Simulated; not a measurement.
# W3N4: element swaps in one structure, part 2 of 4

Aim: put other elements on the sites of W3N4 (W → Nb; N → O), relax each crystal within the symmetry of the start, and see how size, gap and stability follow.

DFT PBEsol, scalar-relativistic, plane waves, PAW.

## (5) The relaxation (Nb3N4)

The input, input.yaml:

```yaml
crystal:
  lattice:
    - [4.2667879279, 0.0, 0.0]
    - [0.0, 4.2667879279, 0.0]
    - [0.0, 0.0, 4.2667879279]
  atoms:
    - { symbol: Nb, position: [0.5, 0.5, 0.0] }
    - { symbol: Nb, position: [0.0, 0.5, 0.5] }
    - { symbol: Nb, position: [0.5, 0.0, 0.5] }
    - { symbol: "N", position: [0.5, 0.5, 0.5] }
    - { symbol: "N", position: [0.5, 0.0, 0.0] }
    - { symbol: "N", position: [0.0, 0.5, 0.0] }
    - { symbol: "N", position: [0.0, 0.0, 0.5] }
basis:
  ecutwfc: 420
kpoints:
  mp_grid: { grid: [8, 8, 8] }
hamiltonian:
  xc: pbesol
scf:
  occupations: { method: gaussian, width: 0.1 }
output:
  forces: true
  stress: true
  eigenvalues: true
  write_density: true
  write_potential: true
  elf: true
  volumetric_format: npy
relax:
  adjacent_minimum: "off"
  f_tol: 0.01
  max_steps: 60
  cell: { stress_tol: 0.1 }
```

Run with:

```
> dft run input.yaml --threads 2 --pin off --max-ram 5120MiB --backend cpu --events-out ev --progress --plain --runs-dir out
```

What it wrote:

```text
Warning: RAYON_NUM_THREADS=2 ignored (pool sized by the plan → 2); use --threads N
Engine: dft, x86_64-unknown-linux-gnu
Pseudopotentials: kind: paw
Pseudopotential: Nb, paw, valence charge 13, recommended cutoff 420 eV (normal), Nb.paw
Pseudopotential: N, paw, valence charge 5, recommended cutoff 420 eV (normal), N.paw
Functional definition: PBEsol
  exchange = pbesol_x
  correlation = pbesol_c
Crystal: 7 atoms, lattice volume = 77.679 Å³
Basis set: ecut = 420 eV, 1503 PW (Γ), exchange–correlation on 60×60×60 points (8 copies of the dense FFT grid, shifted against one another)
Bands: 37, of which v1, the nominal top of the filled ones, is band 30 counted from 1 (29 counted from 0)
Symmetry: 48 space group operations
Space group: Pm-3m (ITA 221), of the structure as read, at distance tolerance 4.3e-5 Å
k-points: 35 of 512
Non-local potential: Nb, projectors of the file, l = 0: 3, l = 1: 2, l = 2: 2, l = 3: 1
Non-local potential: N, projectors of the file, l = 0: 2, l = 1: 2, l = 2: 1
PAW form: soft (Blöchl's): semilocal exchange-correlation on the pseudo side does not see the compensation charge
PAW frozen core: Nb, regenerated for the run's functional, and the local potential with it (the file was generated under x = pbe(κ = 0.804, μ = 0.2195149727645171), c = pbe(β = 0.06672455060314922))
PAW frozen core: N, regenerated for the run's functional, and the local potential with it (the file was generated under x = pbe(κ = 0.804, μ = 0.2195149727645171), c = pbe(β = 0.06672455060314922))
PAW one-centre angular grid: Nb, 590 points (default); XC on 64 Gauss nodes
PAW one-centre angular grid: N, 110 points (default); XC on 64 Gauss nodes
Initial density: superposition of atomic densities (neutral atoms: chi_scale 0, normalization atom), corrected by the library's trained network
Initial wavefunctions: pseudopotential atomic-orbital guess
Functional: x = pbesol(κ = 0.804, μ = 0.12345679012345678), c = pbesol(β = 0.046)
SCF iter   1: F=—  HF=-15007.708198 eV  |F-HF|=—  |Δ(HF+E_count)|=         —  Δρ=1.08e-2  dr2=6.96e-2  ethr=1.77e-3  ⟨swp⟩=6.5  Hψ=5384  notcnv=0
preconditioner: auto → LDOS  [metal: Δε(μ)=0.005 eV  Ē_g=8.762 eV  σ=0.100 eV  W_gap=0.03  n_scr=26 (ndim 8)  ℏωp=24.9 eV  f_vac=0.017  D(μ)=5.06/eV (n_scr^D=56)  β→1.0]
SCF iter   2: F=—  HF=-15007.693029 eV  |F-HF|=—  |Δ(HF+E_count)|=   1.52e-2  Δρ=4.21e-3  dr2=6.98e-3  ethr=1.18e-4  ⟨swp⟩=2.0  Hψ=2328  notcnv=0  defer=62
SCF iter   3: F=—  HF=-15007.691492 eV  |F-HF|=—  |Δ(HF+E_count)|=   1.54e-3  Δρ=8.93e-4  dr2=6.81e-4  ethr=1.18e-5  ⟨swp⟩=2.0  Hψ=1807  notcnv=0  defer=62
SCF iter   4: F=—  HF=-15007.691380 eV  |F-HF|=—  |Δ(HF+E_count)|=   1.12e-4  Δρ=2.47e-4  dr2=4.43e-5  ethr=1.15e-6  ⟨swp⟩=2.0  Hψ=1751  notcnv=0  defer=62
SCF iter   5: F=—  HF=-15007.691766 eV  |F-HF|=—  |Δ(HF+E_count)|=   3.86e-4  Δρ=6.02e-5  dr2=4.61e-6  ethr=7.52e-8  ⟨swp⟩=2.0  Hψ=1826  notcnv=0  defer=62
SCF iter   6: F=—  HF=-15007.691765 eV  |F-HF|=—  |Δ(HF+E_count)|=   9.68e-7  Δρ=1.66e-5  dr2=3.44e-7  ethr=7.82e-9  ⟨swp⟩=2.0  Hψ=1730  notcnv=0  defer=62
SCF iter   7: F=-15007.691765 eV  HF=-15007.691765 eV  |F-HF|=4.96e-9  |Δ(HF+E_count)|=   6.52e-8  Δρ=2.41e-6  dr2=5.99e-9  ethr=1.69e-10  ⟨swp⟩=13.7  Hψ=9297  notcnv=0
SCF 1 converged in 7 iterations: F = -15007.691765 eV  dr2 = 5.99e-9
relax step   1: F+E_penalty+E_count = -15007.69176524 eV  Δ(F+E_penalty+E_count) = +0.000e0 eV  max|allowed force component| = 9.639e-29 eV/Å  Δτ_max = 0.0000 Å  P = -0.135 GPa  Ω = 77.679 Å³  (7 SCF iters, dr2 threshold 1.00e-7 eV, accepted)
Crystal: 7 atoms, lattice volume = 77.636 Å³
Initial density: handed on by an earlier stage of this run
Initial wavefunctions: those handed on with the density
iter 1 solved again at ethr=2.65e-8 eV; its pass at ethr=3.10e-3 eV (dr2=1.56e-5 eV) is discarded
SCF iter   1: F=—  HF=-15007.691512 eV  |F-HF|=—  |Δ(HF+E_count)|=         —  Δρ=1.30e-4  dr2=1.35e-5  ethr=2.65e-8  ⟨swp⟩=2.7  Hψ=6418  notcnv=0
preconditioner: auto → LDOS  [metal: Δε(μ)=0.010 eV  Ē_g=8.787 eV  σ=0.100 eV  W_gap=0.06  n_scr=26 (ndim 8)  ℏωp=24.9 eV  f_vac=0.014  D(μ)=5.01/eV (n_scr^D=56)  β→1.0]
SCF iter   2: F=—  HF=-15007.691908 eV  |F-HF|=—  |Δ(HF+E_count)|=   3.96e-4  Δρ=5.25e-5  dr2=1.19e-6  ethr=2.28e-8  ⟨swp⟩=2.0  Hψ=1907  notcnv=0
SCF iter   3: F=—  HF=-15007.691908 eV  |F-HF|=—  |Δ(HF+E_count)|=   2.44e-7  Δρ=1.73e-5  dr2=2.74e-7  ethr=2.01e-9  ⟨swp⟩=2.0  Hψ=1874  notcnv=0
SCF iter   4: F=-15007.691907 eV  HF=-15007.691908 eV  |F-HF|=2.93e-8  |Δ(HF+E_count)|=   5.10e-8  Δρ=6.88e-6  dr2=3.57e-8  ethr=7.73e-11  ⟨swp⟩=7.0  Hψ=8303  notcnv=0
SCF 2 converged in 4 iterations: F = -15007.691907 eV  dr2 = 3.57e-8
relax step   2: F+E_penalty+E_count = -15007.69190749 eV  Δ(F+E_penalty+E_count) = -1.423e-4 eV  max|allowed force component| = 3.099e-30 eV/Å  Δτ_max = 0.0000 Å  P = +0.041 GPa  Ω = 77.636 Å³  energy of the carried Pulay correction = +1.297e-4 eV  (4 SCF iters, dr2 threshold 4.56e-8 eV, accepted)
Initial wavefunctions: pseudopotential atomic-orbital guess (no wavefunctions were taken with the density)
iter 1 solved again at ethr=6.69e-8 eV; its pass at ethr=3.10e-3 eV (dr2=3.95e-5 eV) is discarded
SCF iter   1: F=—  HF=-15007.691377 eV  |F-HF|=—  |Δ(HF+E_count)|=         —  Δρ=7.19e-6  dr2=1.88e-8  ethr=6.69e-8  ⟨swp⟩=4.2  Hψ=9521  notcnv=0
preconditioner: auto → LDOS  [metal: Δε(μ)=0.010 eV  Ē_g=8.786 eV  σ=0.100 eV  W_gap=0.06  n_scr=26 (ndim 8)  ℏωp=24.9 eV  f_vac=0.014  D(μ)=5.01/eV (n_scr^D=56)  β→1.0]
SCF iter   2: F=—  HF=-15007.691775 eV  |F-HF|=—  |Δ(HF+E_count)|=   3.98e-4  Δρ=7.79e-6  dr2=3.99e-8  ethr=3.18e-11  ⟨swp⟩=3.2  Hψ=3156  notcnv=0
SCF iter   3: F=—  HF=-15007.691775 eV  |F-HF|=—  |Δ(HF+E_count)|=   3.08e-9  Δρ=3.96e-6  dr2=1.06e-8  ethr=3.18e-11  ⟨swp⟩=2.3  Hψ=1722  notcnv=0
SCF iter   4: F=—  HF=-15007.691775 eV  |F-HF|=—  |Δ(HF+E_count)|=   1.14e-9  Δρ=1.34e-6  dr2=4.38e-10  ethr=1.79e-11  ⟨swp⟩=2.0  Hψ=1825  notcnv=0
SCF iter   5: F=-15007.691775 eV  HF=-15007.691775 eV  |F-HF|=1.00e-10  |Δ(HF+E_count)|=  5.64e-11  Δρ=5.23e-7  dr2=1.56e-10  ethr=1.00e-12  ⟨swp⟩=7.7  Hψ=6630  notcnv=0
SCF 3 converged in 5 iterations: F = -15007.691775 eV  dr2 = 1.56e-10
relax step   3: F+E_penalty+E_count = -15007.69177515 eV  Δ(F+E_penalty+E_count) = +1.323e-4 eV  max|allowed force component| = 3.137e-30 eV/Å  Δτ_max = 0.0000 Å  P = +0.039 GPa  Ω = 77.636 Å³  stress off target by 3.87e-2 GPa  SCF on the basis re-selected at this cell (its energy is not comparable with the rows above)  (5 SCF iters)
basis re-selected at this cell: Δ(F+E_penalty+E_count) = +1.323e-4 eV, ΔP = -0.002 GPa vs the last step (what re-selecting the basis moved, of the pressure what is left beyond the Pulay correction that the steps carried, after the strain that the cell walked since its last selection, with what the two solves' SCF thresholds leave and, on support functions, any second-order correction that the steps lacked; it is no measure of the basis error at this ecutwfc). This SCF's stress stands 3.87e-2 GPa from its target on what of the cell is left free (relax.cell.stress_tol is 1.00e-1 GPa) and its largest allowed force component is 3.14e-30 eV/Å (relax.f_tol is 1.00e-2 eV/Å): within both
SCF converged after 5 iterations
Free energy (F): -15007.691775 eV
Harris-Foulkes:  -15007.691775 eV  (|F-HF|=1.00e-10)
Internal energy: -15007.666742 eV  (E = F + TS)
E sigma→0 (E₀):  -15007.679259 eV
Entropy (-TS):   -0.025033 eV (-3.576 meV/atom)
Fermi energy:    16.371667 eV
--- Per-component energies (eV) ---
  E_band       = -183.242392
  E_kinetic    = 1709.581614
  E_local      = -2985.128528  (includes V_loc(G=0)·N_el)
  E_nonlocal   = 537.934745
  E_hartree    = 949.195862
  E_xc         = -764.784655
  E_vxc        = -945.885740  (∫ρ·V_xc dr)
  E_paw        = -9539.368677  (= ΣΔE_a)
  E_vpaw       = -398.136529  (= ΣTr[D̂ρ^β])
  E_aug_tail   = 0.000416  (compensation charges beyond the density's cutoff)
  E_ewald      = -4915.776040
  E_core_change = 0.678522  (= ΣΔE_core)
  E_smearing   = -0.025033  (= −TS)
  E_closure    = -0.000000  (closes the sum)
  Σ components = -15007.691775   (vs F -15007.691775, Δ=0.00e0)
--- Forces (eV/Å), atoms counted from 1 ---
  atom   1  Nb    -0.00000000     0.00000000    -0.00000000
  atom   2  Nb    -0.00000000     0.00000000     0.00000000
  atom   3  Nb     0.00000000     0.00000000    -0.00000000
  atom   4  N      0.00000000    -0.00000000     0.00000000
  atom   5  N      0.00000000    -0.00000000    -0.00000000
  atom   6  N     -0.00000000    -0.00000000    -0.00000000
  atom   7  N     -0.00000000     0.00000000     0.00000000
  max |Σ_I F_I| component: 5.95e-30 eV/Å
--- Stress (GPa, compression-positive) ---
        0.038654      -0.000000      -0.000000
       -0.000000       0.038654       0.000000
       -0.000000       0.000000       0.038654
  P = ⅓ Tr σ = 0.0387 GPa (0.387 kbar)
--- Band table (eV; the first three rows and the last of 35) ---
  k-point 0: bands = ["-39.6148", "-39.4198", "-39.4198", "-16.1801", "-16.1801", "-16.1801", "-15.5569", "-15.5569", "-15.5569", "-15.3556", "-15.3556", "-15.3556", "-1.2507", "0.8532", "1.7096", "1.7096", "11.5499", "11.5499", "11.5499", "12.4674", "12.4674", "12.4674", "13.3560", "13.3560", "13.3560", "14.3216", "14.3216", "14.3216", "15.2984", "15.2984", "15.2984", "16.8230", "16.8230", "16.8230", "17.3551", "17.3551", "18.8705"]
  k-point 1: bands = ["-39.6083", "-39.4264", "-39.4197", "-16.1640", "-16.1640", "-16.1590", "-15.5634", "-15.5624", "-15.5624", "-15.3957", "-15.3675", "-15.3675", "-1.1365", "0.9492", "1.7267", "1.8233", "11.1465", "11.4491", "11.4491", "12.2066", "12.2066", "12.5119", "12.7661", "13.6577", "13.7161", "13.7161", "14.4659", "14.4659", "14.8845", "14.9716", "14.9716", "16.7090", "17.2933", "17.2933", "17.4117", "18.2329", "19.2312"]
  k-point 2: bands = ["-39.5900", "-39.4447", "-39.4195", "-16.1214", "-16.1214", "-16.0966", "-15.5809", "-15.5809", "-15.5789", "-15.5036", "-15.3948", "-15.3948", "-0.8447", "1.1774", "1.7899", "2.1177", "10.2079", "11.2275", "11.2275", "11.6189", "11.9067", "11.9067", "12.4079", "12.6272", "13.9279", "13.9279", "14.4457", "14.4967", "14.4967", "15.2215", "15.2215", "16.4330", "17.5032", "18.1244", "18.1244", "19.4869", "19.5388"]
  k-point 34: bands = ["-39.4833", "-39.4833", "-39.4833", "-16.7633", "-16.0657", "-16.0657", "-16.0657", "-15.4467", "-15.4467", "-15.2410", "-15.2410", "-15.2410", "1.3653", "3.2755", "3.2755", "3.2755", "7.7373", "7.7373", "7.7373", "9.2688", "10.1671", "10.1671", "10.1671", "10.4184", "10.4184", "10.4184", "14.7556", "14.7556", "18.5915", "18.5915", "18.5915", "19.1587", "19.1587", "19.1587", "19.8644", "19.8644", "20.1016"]
--- Relaxed structure (2 steps of the walk, 2 accepted, 1 SCFs on fresh bases) ---
  F+E_penalty+E_count = -15007.69177515 eV   max|allowed force component| = 3.137e-30 eV/Å   (the final SCF, on the basis selected at the relaxed cell)
  cell:  # Å, volume = 77.6359 Å³
    - [4.2659995241873006, -2.0061770254033706e-36, -1.2037062152420224e-35]
    - [-2.0061770254033706e-36, 4.2659995241873006, -1.0030885127016853e-36]
    - [-6.018531076210112e-36, 0.0, 4.2659995241873006]
  atoms:
    - { symbol: Nb, position: [0.5, 0.5, 1.5448915257627808e-36] }
    - { symbol: Nb, position: [1.1284425057745529e-35, 0.5, 0.5] }
    - { symbol: Nb, position: [0.5, -1.0075379515844223e-36, 0.5] }
    - { symbol: N, position: [0.5, 0.5, 0.5] }
    - { symbol: N, position: [0.5, -5.373535741783586e-37, 6.045227709506532e-37] }
    - { symbol: N, position: [-4.701843774060637e-36, 0.5, -1.2762147386736016e-36] }
    - { symbol: N, position: [-2.821106264436382e-36, 6.515412086912598e-36, 0.5] }
```

Run time: 16 s. Hardware: 2 threads of Intel Xeon Platinum 8175M at 2.50GHz (Skylake/Cascade Lake), shared host; peak memory 0.47 GiB.

The steps of the relaxation:

| step | E - E(step 1) (eV/cell) | largest force component (eV/Å) | pressure (GPa) | volume (Å³) |
| --- | --- | --- | --- | --- |
| 1 | 0.0000 | 0.0000 | -0.14 | 77.68 |
| 2 | -0.0001 | 0.0000 | 0.04 | 77.64 |
| 3 | 0.0000 | 0.0000 | 0.04 | 77.64 |

Step 1 is the start. Step 3 repeats the geometry before it on a plane-wave basis chosen anew for that cell, so its energy need not be comparable with the rows above.

|  | before | after | change |
| --- | --- | --- | --- |
| a (Å) | 4.267 | 4.266 | 0.0 % |
| b (Å) | 4.267 | 4.266 | 0.0 % |
| c (Å) | 4.267 | 4.266 | 0.0 % |
| volume (Å³/atom) | 11.10 | 11.09 | -0.1 % |
| shortest distance (Å) | 2.133 | 2.133 | 0.0 % |
| space group (0.01 Å) | Pm-3m | Pm-3m | same |

The run keeps the 48 symmetry operations of the start, so it could not have lowered the symmetry.

Density in a lattice plane of the grid's cell (edges 4.27 and 4.27 Å, at 0.500 of the third edge), which holds Nb and N.

Values in e/Å³, 12 rows by 12 columns:
```
3.13 2.24 0.93 0.58 1.67 4.29 5.07 4.29 1.67 0.58 0.93 2.24
1.26 0.93 0.50 0.35 0.65 1.66 2.35 1.66 0.65 0.35 0.50 0.93
0.74 0.58 0.35 0.26 0.34 0.55 0.71 0.55 0.34 0.26 0.35 0.58
2.36 1.67 0.65 0.34 0.48 0.91 1.25 0.91 0.48 0.34 0.65 1.67
5.06 4.29 1.66 0.55 0.91 2.24 3.14 2.24 0.91 0.55 1.66 4.29
4.21 5.07 2.35 0.71 1.25 3.14 3.54 3.14 1.25 0.71 2.35 5.07
5.06 4.29 1.66 0.55 0.91 2.24 3.14 2.24 0.91 0.55 1.66 4.29
2.36 1.67 0.65 0.34 0.48 0.91 1.25 0.91 0.48 0.34 0.65 1.67
0.74 0.58 0.35 0.26 0.34 0.55 0.71 0.55 0.34 0.26 0.35 0.58
1.26 0.93 0.50 0.35 0.65 1.66 2.35 1.66 0.65 0.35 0.50 0.93
3.13 2.24 0.93 0.58 1.67 4.29 5.07 4.29 1.67 0.58 0.93 2.24
3.51 3.13 1.26 0.74 2.36 5.06 4.21 5.06 2.36 0.74 1.26 3.13
```
Columns run along the first of these edges and rows up along the second, over one cell in 12 and 12 even steps from the bottom left corner. Atoms in the plane (fractional): Nb at (0.50, 0.00), Nb at (0.00, 0.50), N at (0.50, 0.50), N at (1.00, 1.00).

ELF in the same plane.

Ten even steps from '0' (0.00) to '9' (0.80):
```
248996347985358974369984
889985336898889863358998
999975224688888642257999
666653222344544322235666
333322222223332222222333
554322234566666543222345
888642246899999864224688
899863258998789985236899
358974258974247985247985
037974358961016985347973
358974258974247985247985
899863258998789985236899
888642246899999864224688
554322234566666543222345
333322222223332222222333
666653222344544322235666
999975224688888642257999
889985336898889863358998
248996347985358974369984
026996347973037974369962
```
Columns run along the first of these edges and rows up along the second, over one cell in 24 and 20 even steps from the bottom left corner. Atoms in the plane (fractional): Nb at (0.50, 0.00), Nb at (0.00, 0.50), N at (0.50, 0.50), N at (1.00, 1.00).

Both are smooth fields of the valence electrons: close to the nuclei they are not physical.

Outside the cores ELF peaks at 0.82 in the shell around N, 0.6 Å from N.

## (6) The substitution N → O

W3O4 starts from the relaxed positions of W3N4, with all lengths scaled by 0.983, a guess from tabulated radii.

## (7) Quick check of gap, pressure and forces (W3O4)

The input, input.yaml:

```yaml
crystal:
  lattice:
    - [4.1089474456, 0.0, 0.0]
    - [0.0, 4.1089474456, 0.0]
    - [0.0, 0.0, 4.1089474456]
  atoms:
    - { symbol: W, position: [0.5, 0.5, 0.0] }
    - { symbol: W, position: [0.0, 0.5, 0.5] }
    - { symbol: W, position: [0.5, 0.0, 0.5] }
    - { symbol: O, position: [0.5, 0.5, 0.5] }
    - { symbol: O, position: [0.5, 0.0, 0.0] }
    - { symbol: O, position: [0.0, 0.5, 0.0] }
    - { symbol: O, position: [0.0, 0.0, 0.5] }
basis:
  ecutwfc: 420
kpoints:
  mp_grid: { grid: [4, 4, 4] }
hamiltonian:
  xc: pbesol
scf:
  occupations: { method: gaussian, width: 0.1 }
output:
  forces: true
  stress: true
  eigenvalues: true
```

Run with:

```
> dft run input.yaml --threads 2 --pin off --max-ram 5120MiB --backend cpu --events-out ev --progress --plain --runs-dir out
```

What it wrote, shortened:

```text
[...]
SCF converged after 8 iterations
Free energy (F): -33006.297852 eV
[...]
E sigma→0 (E₀):  -33006.284710 eV
Entropy (-TS):   -0.026283 eV (-3.755 meV/atom)
Fermi energy:    20.842131 eV
[...]
--- Forces (eV/Å), atoms counted from 1 ---
  atom   1  W      0.00000000    -0.00000000     0.00000000
  atom   2  W      0.00000000    -0.00000000    -0.00000000
  atom   3  W      0.00000000    -0.00000000    -0.00000000
  atom   4  O      0.00000000    -0.00000000    -0.00000000
  atom   5  O      0.00000000     0.00000000    -0.00000000
  atom   6  O      0.00000000    -0.00000000     0.00000000
  atom   7  O      0.00000000    -0.00000000     0.00000000
[...]
--- Stress (GPa, compression-positive) ---
       30.283747      -0.000000       0.000000
       -0.000000      30.283747       0.000000
        0.000000       0.000000      30.283747
  P = ⅓ Tr σ = 30.2837 GPa (302.837 kbar)
--- Band table (eV; the first three rows and the last of 10) ---
[...]
```

It took 1.7 s on 2 threads of Intel Xeon Platinum 8175M at 2.50GHz (Skylake/Cascade Lake), shared host; peak memory 0.39 GiB.

The probe gives pressure 30.3 GPa, largest force 0.00 eV/Å, gap on this mesh none (metal). With stress or forces this large, a rough relaxation on a coarse mesh goes ahead of the careful one.

[end of part 2 of 4]
